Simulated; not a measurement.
# Sb2Ru: substituted relatives, part 2 of 3

What happens to the structure of Sb2Ru under Sb → Cr? Each swap replaces an element on all its sites; cell and atoms are relaxed again.

DFT PBEsol, scalar-relativistic, plane waves, PAW. Earlier steps stand in the parts before.

**4. A loose first relaxation (Cr2Ru)**

Input file input.yaml:

```yaml
crystal:
  lattice:
    - [5.9574538575, 0.0, 0.0]
    - [0.0, 6.6641594078, 0.0]
    - [0.0, 0.0, 3.1755227781]
  atoms:
    - { symbol: Cr, position: [0.1821169482, 0.3573334548, 0.0], spin: 3.58 }
    - { symbol: Cr, position: [0.8178830518, 0.6426665452, 0.0], spin: 3.58 }
    - { symbol: Cr, position: [0.6821169482, 0.1426665452, 0.5], spin: 3.58 }
    - { symbol: Cr, position: [0.3178830518, 0.8573334548, 0.5], spin: 3.58 }
    - { symbol: Ru, position: [0.0, 0.0, 0.0], spin: -0.94 }
    - { symbol: Ru, position: [0.5, 0.5, 0.5], spin: -0.94 }
basis:
  ecutwfc: 420
kpoints:
  mp_grid: { grid: [4, 4, 6] }
hamiltonian:
  xc: pbesol
scf:
  occupations: { method: gaussian, width: 0.1 }
output:
  forces: true
  stress: true
  eigenvalues: true
  populations: true
magnetization:
  spin_polarized: true
relax:
  adjacent_minimum: "off"
  f_tol: 0.05
  max_steps: 60
  cell: { stress_tol: 0.5 }
```

Command:

```sh
> dft run input.yaml --threads 1 --pin off --max-ram 2560MiB --backend cpu --events-out ev --progress --plain --runs-dir out
```

What it wrote:

```text
Warning: RAYON_NUM_THREADS=1 ignored (pool sized by the plan → 1); use --threads N
Engine: dft, x86_64-unknown-linux-gnu
Pseudopotentials: kind: paw
Pseudopotential: Cr, paw, valence charge 14, recommended cutoff 420 eV (normal), Cr.paw
Pseudopotential: Ru, paw, valence charge 16, recommended cutoff 420 eV (normal), Ru.paw
Functional definition: PBEsol
  exchange = pbesol_x
  correlation = pbesol_c
Crystal: 6 atoms, lattice volume = 126.073 Å³
Basis set: ecut = 420 eV, 2463 PW (Γ), exchange–correlation on 80×90×48 points (8 copies of the dense FFT grid, shifted against one another)
Bands: 63, of which v1, the nominal top of the filled ones, is band 44 counted from 1 (43 counted from 0)
Symmetry: 8 space group operations
Space group: Pnnm (ITA 58), of the structure as read, at distance tolerance 5.0e-5 Å
Magnetic group: BNS 58.393 (UNI 491), of the structure as read, at distance tolerance 5.0e-5 Å
k-points: 36 of 96
Non-local potential: Cr, projectors of the file, l = 0: 3, l = 1: 2, l = 2: 3, l = 3: 1
Non-local potential: Ru, projectors of the file, l = 0: 3, l = 1: 2, l = 2: 2, l = 3: 1
PAW form: soft (Blöchl's): semilocal exchange-correlation on the pseudo side does not see the compensation charge
PAW frozen core: Cr, regenerated for the run's functional, and the local potential with it (the file was generated under x = pbe(κ = 0.804, μ = 0.2195149727645171), c = pbe(β = 0.06672455060314922))
PAW frozen core: Ru, regenerated for the run's functional, and the local potential with it (the file was generated under x = pbe(κ = 0.804, μ = 0.2195149727645171), c = pbe(β = 0.06672455060314922))
PAW one-centre angular grid: Cr, 590 points (default); XC on 64 Gauss nodes
PAW one-centre angular grid: Ru, 590 points (default); XC on 64 Gauss nodes
Initial density: superposition of atomic densities (chi_scale 0.1, normalization cell)
Starting moments: Σ|m| = 16.2 μB on 6 of 6 sites
Initial wavefunctions: pseudopotential atomic-orbital guess
Functional: x = pbesol(κ = 0.804, μ = 0.12345679012345678), c = pbesol(β = 0.046)
SCF iter   1: F=—  HF=-25022.323646 eV  |F-HF|=—  |Δ(HF+E_count)|=         —  Δρ=6.41e-2 (↑6.41e-2 ↓4.58e-2)  dr2=1.60e1  dr2_m=1.86e-1  M=11.912 μB ∫|m|=14.770 μB  β_m=0.30  ethr=3.10e-3  ⟨swp⟩=5.6  Hψ=13978  notcnv=0  defer=2
Mixer restart at iter 1: flushing history
preconditioner: auto → Kerker (q_TF=auto, 2.570 Å⁻¹)  [metal: Δε(μ)=0.012 eV  Ē_g=4.725 eV  σ=0.100 eV  W_gap=0.07  n_scr=38 (ndim 8)  ℏωp=20.9 eV  f_vac=0.000  D(μ)=8.34/eV (n_scr^D=90)]
spin=Collinear: Kerker preconditioning applied to the charge; magnetization (m = ρ↑ − ρ↓) channel mixes plain (no charge-response kernel on spin).
SCF iter   2: F=—  HF=-25020.681112 eV  |F-HF|=—  |Δ(HF+E_count)|=    1.64e0  Δρ=3.24e-2 (↑2.61e-2 ↓3.24e-2)  dr2=5.34e0  dr2_m=5.50e-2  M=12.259 μB ∫|m|=15.156 μB  β_m=0.44  ethr=3.10e-3  ⟨swp⟩=2.4  Hψ=8708  notcnv=0  defer=437
SCF iter   3: F=—  HF=-25019.905437 eV  |F-HF|=—  |Δ(HF+E_count)|=   7.76e-1  Δρ=1.58e-2 (↑1.38e-2 ↓1.58e-2)  dr2=7.79e-1  dr2_m=1.39e-1  M=12.590 μB ∫|m|=15.571 μB  β_m=0.72  ethr=3.10e-3  ⟨swp⟩=2.0  Hψ=6817  notcnv=0  defer=437
SCF iter   4: F=—  HF=-25019.670587 eV  |F-HF|=—  |Δ(HF+E_count)|=   2.35e-1  Δρ=1.14e-2 (↑1.14e-2 ↓2.81e-3)  dr2=1.73e-1  dr2_m=3.47e-2  M=12.847 μB ∫|m|=16.051 μB  β_m=0.73  ethr=8.85e-4  ⟨swp⟩=2.1  Hψ=7197  notcnv=0  defer=432
SCF iter   5: F=—  HF=-25019.787762 eV  |F-HF|=—  |Δ(HF+E_count)|=         —  Δρ=1.13e-2 (↑1.13e-2 ↓4.02e-3)  dr2=8.96e-2  dr2_m=6.46e-2  M=12.974 μB ∫|m|=16.619 μB  β_m=0.73  ethr=1.97e-4  ⟨swp⟩=2.1  Hψ=6677  notcnv=0  defer=429
Mixer restart at iter 5: flushing history
SCF iter   6: F=—  HF=-25019.793491 eV  |F-HF|=—  |Δ(HF+E_count)|=   5.73e-3  Δρ=2.62e-3 (↑2.62e-3 ↓1.40e-3)  dr2=4.78e-3  dr2_m=2.44e-3  M=12.873 μB ∫|m|=16.528 μB  β_m=0.70  ethr=1.02e-4  ⟨swp⟩=2.1  Hψ=7688  notcnv=0  defer=429
SCF iter   7: F=—  HF=-25019.789338 eV  |F-HF|=—  |Δ(HF+E_count)|=   4.15e-3  Δρ=2.14e-3 (↑2.14e-3 ↓8.59e-4)  dr2=5.21e-3  dr2_m=2.11e-3  M=12.922 μB ∫|m|=16.634 μB  β_m=0.73  ethr=5.43e-6  ⟨swp⟩=2.0  Hψ=8783  notcnv=0  defer=426
SCF iter   8: F=—  HF=-25019.788297 eV  |F-HF|=—  |Δ(HF+E_count)|=   1.04e-3  Δρ=4.63e-4 (↑4.63e-4 ↓2.94e-4)  dr2=4.35e-4  dr2_m=5.94e-5  M=12.901 μB ∫|m|=16.609 μB  β_m=0.86  ethr=5.43e-6  ⟨swp⟩=2.0  Hψ=5979  notcnv=0  defer=422
SCF iter   9: F=—  HF=-25019.788461 eV  |F-HF|=—  |Δ(HF+E_count)|=   1.64e-4  Δρ=1.92e-4 (↑1.92e-4 ↓1.03e-4)  dr2=1.07e-4  dr2_m=9.44e-6  M=12.906 μB ∫|m|=16.618 μB  β_m=0.93  ethr=4.95e-7  ⟨swp⟩=2.4  Hψ=6637  notcnv=0  defer=418
SCF iter  10: F=—  HF=-25019.788456 eV  |F-HF|=—  |Δ(HF+E_count)|=   5.56e-6  Δρ=4.06e-5 (↑3.71e-5 ↓4.06e-5)  dr2=8.02e-6  dr2_m=7.35e-7  M=12.908 μB ∫|m|=16.627 μB  β_m=0.97  ethr=1.21e-7  ⟨swp⟩=1.9  Hψ=5513  notcnv=0  defer=418
SCF iter  11: F=—  HF=-25019.788453 eV  |F-HF|=—  |Δ(HF+E_count)|=   3.14e-6  Δρ=1.23e-5 (↑1.23e-5 ↓1.09e-5)  dr2=1.03e-6  dr2_m=1.28e-8  M=12.908 μB ∫|m|=16.629 μB  β_m=0.98  ethr=9.12e-9  ⟨swp⟩=2.2  Hψ=6392  notcnv=0  defer=418
SCF iter  12: F=—  HF=-25019.788452 eV  |F-HF|=—  |Δ(HF+E_count)|=   3.58e-8  Δρ=5.09e-6 (↑5.09e-6 ↓2.29e-6)  dr2=6.30e-8  dr2_m=7.88e-9  M=12.908 μB ∫|m|=16.628 μB  β_m=0.99  ethr=1.17e-9  ⟨swp⟩=2.0  Hψ=6910  notcnv=0  defer=418
SCF iter  13: F=-25019.788452 eV  HF=-25019.788452 eV  |F-HF|=8.27e-9  |Δ(HF+E_count)|=   1.27e-8  Δρ=1.67e-6 (↑1.67e-6 ↓7.71e-7)  dr2=1.09e-8  dr2_m=4.36e-10  M=12.908 μB ∫|m|=16.628 μB  ethr=7.16e-11  ⟨swp⟩=7.6  Hψ=16411  notcnv=0
SCF 1 converged in 13 iterations: F = -25019.788452 eV  dr2 = 1.09e-8
relax step   1: F+E_penalty+E_count = -25019.78845249 eV  Δ(F+E_penalty+E_count) = +0.000e0 eV  max|allowed force component| = 6.309e-1 eV/Å  Δτ_max = 0.0000 Å  P = -18.841 GPa  Ω = 126.073 Å³  (13 SCF iters, dr2 threshold 1.00e-7 eV, accepted)
[... from here on, the SCF cycles and remarks between the steps are left out ...]
relax step   2: F+E_penalty+E_count = -25021.46102508 eV  Δ(F+E_penalty+E_count) = -1.673e0 eV  max|allowed force component| = 5.572e-1 eV/Å  Δτ_max = 0.0461 Å  P = -14.808 GPa  Ω = 111.897 Å³  energy of the carried Pulay correction = +3.329e-3 eV  (10 SCF iters, dr2 threshold 6.00e-7 eV, accepted)
relax step   3: F+E_penalty+E_count = -25022.58601808 eV  Δ(F+E_penalty+E_count) = -1.125e0 eV  max|allowed force component| = 4.840e-1 eV/Å  Δτ_max = 0.0534 Å  P = -8.408 GPa  Ω = 98.801 Å³  energy of the carried Pulay correction = +6.779e-3 eV  (10 SCF iters, dr2 threshold 6.00e-7 eV, accepted)
relax step   4: F+E_penalty+E_count = -25023.30014617 eV  Δ(F+E_penalty+E_count) = -7.141e-1 eV  max|allowed force component| = 9.628e-1 eV/Å  Δτ_max = 0.0962 Å  P = -7.734 GPa  Ω = 88.686 Å³  energy of the carried Pulay correction = +9.732e-3 eV  (15 SCF iters, dr2 threshold 6.00e-7 eV, accepted)
relax step   5: F+E_penalty+E_count = -25024.13840459 eV  Δ(F+E_penalty+E_count) = -8.383e-1 eV  max|allowed force component| = 9.248e-1 eV/Å  Δτ_max = 0.1312 Å  P = +5.422 GPa  Ω = 81.000 Å³  energy of the carried Pulay correction = +1.217e-2 eV  (13 SCF iters, dr2 threshold 6.00e-7 eV, accepted)
relax step   6: F+E_penalty+E_count = -25024.43794873 eV  Δ(F+E_penalty+E_count) = -2.995e-1 eV  max|allowed force component| = 7.592e-1 eV/Å  Δτ_max = 0.1926 Å  P = +2.543 GPa  Ω = 81.125 Å³  energy of the carried Pulay correction = +1.213e-2 eV  (11 SCF iters, dr2 threshold 6.00e-7 eV, accepted)
relax step   7: F+E_penalty+E_count = -25024.58156870 eV  Δ(F+E_penalty+E_count) = -1.436e-1 eV  max|allowed force component| = 2.270e-1 eV/Å  Δτ_max = 0.0662 Å  P = -2.182 GPa  Ω = 82.487 Å³  energy of the carried Pulay correction = +1.168e-2 eV  (10 SCF iters, dr2 threshold 6.00e-7 eV, accepted)
relax step   8: F+E_penalty+E_count = -25024.79345607 eV  Δ(F+E_penalty+E_count) = -2.119e-1 eV  max|allowed force component| = 3.882e-1 eV/Å  Δτ_max = 0.0843 Å  P = -1.654 GPa  Ω = 81.308 Å³  energy of the carried Pulay correction = +1.207e-2 eV  (11 SCF iters, dr2 threshold 6.00e-7 eV, accepted)
relax step   9: F+E_penalty+E_count = -25025.39069257 eV  Δ(F+E_penalty+E_count) = -5.972e-1 eV  max|allowed force component| = 8.017e-1 eV/Å  Δτ_max = 0.1183 Å  P = -1.278 GPa  Ω = 79.132 Å³  energy of the carried Pulay correction = +1.279e-2 eV  (10 SCF iters, dr2 threshold 6.00e-7 eV, accepted)
relax step  10: F+E_penalty+E_count = -25026.04329196 eV  Δ(F+E_penalty+E_count) = -6.526e-1 eV  max|allowed force component| = 8.710e-1 eV/Å  Δτ_max = 0.0936 Å  P = -2.259 GPa  Ω = 77.744 Å³  energy of the carried Pulay correction = +1.326e-2 eV  (11 SCF iters, dr2 threshold 6.00e-7 eV, accepted)
relax step  11: F+E_penalty+E_count = -25026.87335719 eV  Δ(F+E_penalty+E_count) = -8.301e-1 eV  max|allowed force component| = 1.004e0 eV/Å  Δτ_max = 0.0923 Å  P = -0.762 GPa  Ω = 75.684 Å³  energy of the carried Pulay correction = +1.396e-2 eV  (11 SCF iters, dr2 threshold 6.00e-7 eV, accepted)
relax step  12: F+E_penalty+E_count = -25027.68451574 eV  Δ(F+E_penalty+E_count) = -8.112e-1 eV  max|allowed force component| = 9.307e-1 eV/Å  Δτ_max = 0.1019 Å  P = +1.742 GPa  Ω = 73.583 Å³  energy of the carried Pulay correction = +1.470e-2 eV  (10 SCF iters, dr2 threshold 6.00e-7 eV, accepted)
relax step  13: F+E_penalty+E_count = -25028.26537368 eV  Δ(F+E_penalty+E_count) = -5.809e-1 eV  max|allowed force component| = 6.708e-1 eV/Å  Δτ_max = 0.1137 Å  P = +1.852 GPa  Ω = 72.666 Å³  energy of the carried Pulay correction = +1.502e-2 eV  (9 SCF iters, dr2 threshold 6.00e-7 eV, accepted)
relax step  14: F+E_penalty+E_count = -25028.42894419 eV  Δ(F+E_penalty+E_count) = -1.636e-1 eV  max|allowed force component| = 2.726e-1 eV/Å  Δτ_max = 0.1584 Å  P = +0.464 GPa  Ω = 72.441 Å³  energy of the carried Pulay correction = +1.510e-2 eV  (11 SCF iters, dr2 threshold 6.00e-7 eV, accepted)
relax step  15: F+E_penalty+E_count = -25028.47523944 eV  Δ(F+E_penalty+E_count) = -4.630e-2 eV  max|allowed force component| = 6.227e-2 eV/Å  Δτ_max = 0.0395 Å  P = -0.860 GPa  Ω = 72.841 Å³  energy of the carried Pulay correction = +1.496e-2 eV  (9 SCF iters, dr2 threshold 6.00e-7 eV, accepted)
relax step  16: F+E_penalty+E_count = -25028.47733487 eV  Δ(F+E_penalty+E_count) = -2.095e-3 eV  max|allowed force component| = 1.959e-2 eV/Å  Δτ_max = 0.0061 Å  P = +0.888 GPa  Ω = 72.452 Å³  energy of the carried Pulay correction = +1.510e-2 eV  (8 SCF iters, dr2 threshold 6.00e-7 eV, accepted)
relax step  17: F+E_penalty+E_count = -25028.47781940 eV  Δ(F+E_penalty+E_count) = -4.845e-4 eV  max|allowed force component| = 1.009e-2 eV/Å  Δτ_max = 0.0014 Å  P = -0.231 GPa  Ω = 72.714 Å³  energy of the carried Pulay correction = +1.500e-2 eV  (7 SCF iters, dr2 threshold 6.00e-7 eV, accepted)
relax step  18: F+E_penalty+E_count = -25028.47815621 eV  Δ(F+E_penalty+E_count) = -3.368e-4 eV  max|allowed force component| = 3.158e-3 eV/Å  Δτ_max = 0.0001 Å  P = +0.081 GPa  Ω = 72.635 Å³  energy of the carried Pulay correction = +1.503e-2 eV  (7 SCF iters, dr2 threshold 6.00e-7 eV, accepted)
relax step  19: F+E_penalty+E_count = -25028.48703720 eV  Δ(F+E_penalty+E_count) = -8.881e-3 eV  max|allowed force component| = 5.314e-4 eV/Å  Δτ_max = 0.0000 Å  P = +0.544 GPa  Ω = 72.635 Å³  stress off target by 1.37e0 GPa  SCF on the basis re-selected at this cell (its energy is not comparable with the rows above)  (10 SCF iters)
relax step  20: F+E_penalty+E_count = -25028.48823650 eV  Δ(F+E_penalty+E_count) = -1.199e-3 eV  max|allowed force component| = 2.627e-4 eV/Å  Δτ_max = 0.0006 Å  P = +0.057 GPa  Ω = 72.753 Å³  energy of the carried Pulay correction = -5.612e-5 eV  (7 SCF iters, dr2 threshold 6.00e-7 eV, accepted)
relax step  21: F+E_penalty+E_count = -25028.48830485 eV  Δ(F+E_penalty+E_count) = -6.835e-5 eV  max|allowed force component| = 3.467e-4 eV/Å  Δτ_max = 0.0000 Å  P = +0.059 GPa  Ω = 72.753 Å³  stress off target by 1.87e-1 GPa  SCF on the basis re-selected at this cell (its energy is not comparable with the rows above)  (7 SCF iters)
basis re-selected at this cell: Δ(F+E_penalty+E_count) = -6.835e-5 eV, ΔP = +0.002 GPa vs the last step (what re-selecting the basis moved, of the pressure what is left beyond the Pulay correction that the steps carried, after the strain that the cell walked since its last selection, with what the two solves' SCF thresholds leave and, on support functions, any second-order correction that the steps lacked; it is no measure of the basis error at this ecutwfc). This SCF's stress stands 1.87e-1 GPa from its target on what of the cell is left free (relax.cell.stress_tol is 5.00e-1 GPa) and its largest allowed force component is 3.47e-4 eV/Å (relax.f_tol is 5.00e-2 eV/Å): within both
SCF converged after 7 iterations
Magnetization: 0.0000 μB (44.0000 up, 44.0000 down)
Absolute magnetization: 0.0000 μB (∫|ρ↑−ρ↓|, with the PAW one-centre terms)
Spin contamination: 0.0000 ħ² per cell (⟨S²⟩ above its minimum at these occupations)
Per-site moments (μB) at R_I (Å): [(1.2006853609220022e-7, 1.0476195195405396), (1.200685361974375e-7, 1.0476195195405396), (1.200685362976331e-7, 1.0476195195405409), (1.2006853658187955e-7, 1.0476195195405409), (-3.8802085611514235e-8, 1.053864928313575), (-3.8802085391237176e-8, 1.053864928313575)]
Free energy (F): -25028.488305 eV
Harris-Foulkes:  -25028.488305 eV  (|F-HF|=1.05e-9)
Internal energy: -25028.454821 eV  (E = F + TS)
E sigma→0 (E₀):  -25028.471563 eV
Entropy (-TS):   -0.033484 eV (-5.581 meV/atom)
Fermi energy:    20.914370 eV
--- Per-component energies (eV) ---
  E_band       = -662.734190
  E_kinetic    = 2407.853188
  E_local      = -7189.774015  (includes V_loc(G=0)·N_el)
  E_nonlocal   = 1011.420265
  E_hartree    = 2850.793766
  E_xc         = -937.157992
  E_vxc        = -1192.701916  (∫ρ·V_xc dr)
  E_paw        = -11467.838077  (= ΣΔE_a)
  E_vpaw       = -1401.120879  (= ΣTr[D̂ρ^β])
  E_aug_tail   = 0.001006  (compensation charges beyond the density's cutoff)
  E_ewald      = -11704.899551
  E_core_change = 1.146590  (= ΣΔE_core)
  E_smearing   = -0.033484  (= −TS)
  E_closure    = -0.000000  (closes the sum)
  Σ components = -25028.488305   (vs F -25028.488305, Δ=0.00e0)
--- Forces (eV/Å), atoms counted from 1 ---
  atom   1  Cr     0.00002764     0.00034675     0.00000000
  atom   2  Cr    -0.00002764    -0.00034675    -0.00000000
  atom   3  Cr     0.00002764    -0.00034675    -0.00000000
  atom   4  Cr    -0.00002764     0.00034675     0.00000000
  atom   5  Ru     0.00000000     0.00000000     0.00000000
  atom   6  Ru     0.00000000     0.00000000     0.00000000
  max |Σ_I F_I| component: 2.17e-19 eV/Å
--- Stress (GPa, compression-positive) ---
        0.000048       0.000000       0.000000
        0.000000       0.186593       0.000000
        0.000000       0.000000      -0.009657
  P = ⅓ Tr σ = 0.0590 GPa (0.590 kbar)
--- Band table (eV; the first three rows and the last of 72) ---
  k-point 0 ↑: bands = ["-51.8048", "-51.7971", "-50.3787", "-50.3587", "-50.2827", "-50.2529", "-22.3205", "-22.1012", "-22.0953", "-21.9938", "-21.9828", "-21.9020", "-21.8587", "-21.7413", "-21.6776", "-21.6359", "-21.6128", "-21.6029", "-21.5095", "-21.4957", "-21.3700", "-21.3429", "-21.3429", "-21.3375", "13.0144", "15.1913", "15.4360", "15.9697", "16.1616", "16.4630", "17.0739", "17.8463", "18.1949", "18.2645", "18.7664", "19.3195", "19.4628", "19.6647", "19.9160", "19.9303", "20.0846", "20.2411", "20.3342", "20.4616", "20.7612", "21.0778", "21.2175", "21.6395", "21.7929", "21.9899", "22.6784", "22.7189", "22.8824", "22.9529", "23.2230", "23.6498", "23.6510", "24.4467", "28.3650", "29.2182", "30.9992", "31.7696", "32.8860"]
[... 3 lines left out ...]
--- Relaxed structure (19 steps of the walk, 19 accepted, 2 SCFs on fresh bases) ---
  F+E_penalty+E_count = -25028.48830485 eV   max|allowed force component| = 3.467e-4 eV/Å   (the final SCF, on the basis selected at the relaxed cell)
  cell:  # Å, volume = 72.7532 Å³
    - [3.6676539254577993, 1.2356437562046083e-32, -1.3786407946308158e-32]
    - [2.505265707072328e-32, 7.649331820988113, 2.2076888664550147e-33]
    - [-7.348617968155264e-33, 1.0519805805035546e-33, 2.593224165566182]
  atoms:
    - { symbol: Cr, position: [-1.2421987822165041e-6, 0.3339931027210799, -4.276423536147513e-50] }
    - { symbol: Cr, position: [1.000001242198782, 0.6660068972789198, 6.842277657836021e-49] }
    - { symbol: Cr, position: [0.49999875780121794, 0.16600689727892, 0.49999999999999994] }
    - { symbol: Cr, position: [0.5000012421987822, 0.8339931027210797, 0.49999999999999994] }
    - { symbol: Ru, position: [1.2618033210786261e-18, -1.6183898116160123e-33, 0.0] }
    - { symbol: Ru, position: [0.49999999999999994, 0.4999999999999999, 0.49999999999999994] }
--- Löwdin populations: 6 sites ---
  site symbol       q [e]    m [muB]
     0     Cr     13.8819     0.0000
     1     Cr     13.8819     0.0000
     2     Cr     13.8819     0.0000
     3     Cr     13.8819     0.0000
     4     Ru     15.9751    -0.0000
     5     Ru     15.9751    -0.0000
  spilling = 0.005931 (of n_electrons = 88.000000)
```

Wall time 11 min (1 thread of Intel Xeon Platinum 8488C (Sapphire Rapids), shared host); peak memory 0.78 GiB.

Relaxation path:

| step | energy from step 1 (eV/cell) | largest force component (eV/Å) | pressure (GPa) | volume (Å³) |
| --- | --- | --- | --- | --- |
| 1 | 0.0000 | 0.6309 | -18.84 | 126.07 |
| 2 | -1.6726 | 0.5572 | -14.81 | 111.90 |
| 3 | -2.7976 | 0.4840 | -8.41 | 98.80 |
| 4 | -3.5117 | 0.9628 | -7.73 | 88.69 |
| 5 | -4.3500 | 0.9248 | 5.42 | 81.00 |
| 6 | -4.6495 | 0.7592 | 2.54 | 81.12 |
| 7 | -4.7931 | 0.2270 | -2.18 | 82.49 |
| 8 | -5.0050 | 0.3882 | -1.65 | 81.31 |
| 9 | -5.6022 | 0.8017 | -1.28 | 79.13 |
| 10 | -6.2548 | 0.8710 | -2.26 | 77.74 |
| 11 | -7.0849 | 1.0042 | -0.76 | 75.68 |
| 12 | -7.8961 | 0.9307 | 1.74 | 73.58 |
| 13 | -8.4769 | 0.6708 | 1.85 | 72.67 |
| 14 | -8.6405 | 0.2726 | 0.46 | 72.44 |
| 15 | -8.6868 | 0.0623 | -0.86 | 72.84 |
| 16 | -8.6889 | 0.0196 | 0.89 | 72.45 |
| 17 | -8.6894 | 0.0101 | -0.23 | 72.71 |
| 18 | -8.6897 | 0.0032 | 0.08 | 72.64 |
| 19 | -8.6986 | 0.0005 | 0.54 | 72.64 |
| 20 | -8.6998 | 0.0003 | 0.06 | 72.75 |
| 21 | -8.6999 | 0.0003 | 0.06 | 72.75 |

Step 1 is the start. Steps 19, 21 each repeat the geometry before them on a plane-wave basis chosen anew, so the energy can jump there without any move.

|  | before | after | change |
| --- | --- | --- | --- |
| a (Å) | 5.957 | 3.668 | -38.4 % |
| b (Å) | 6.664 | 7.649 | +14.8 % |
| c (Å) | 3.176 | 2.593 | -18.3 % |
| volume (Å³/atom) | 21.01 | 12.13 | -42.3 % |
| shortest distance (Å) | 2.617 | 2.540 | -2.9 % |
| space group (0.01 Å) | Pnnm | Immm | changed |

Site by site:

| atom | Löwdin electrons |
| --- | --- |
| Cr1 | 13.88 |
| Cr2 | 13.88 |
| Cr3 | 13.88 |
| Cr4 | 13.88 |
| Ru5 | 15.98 |
| Ru6 | 15.98 |

The Löwdin counts miss 0.52 of the 88 electrons, which the atomic orbitals do not span, so they are no charges.

[end of part 2 of 3]
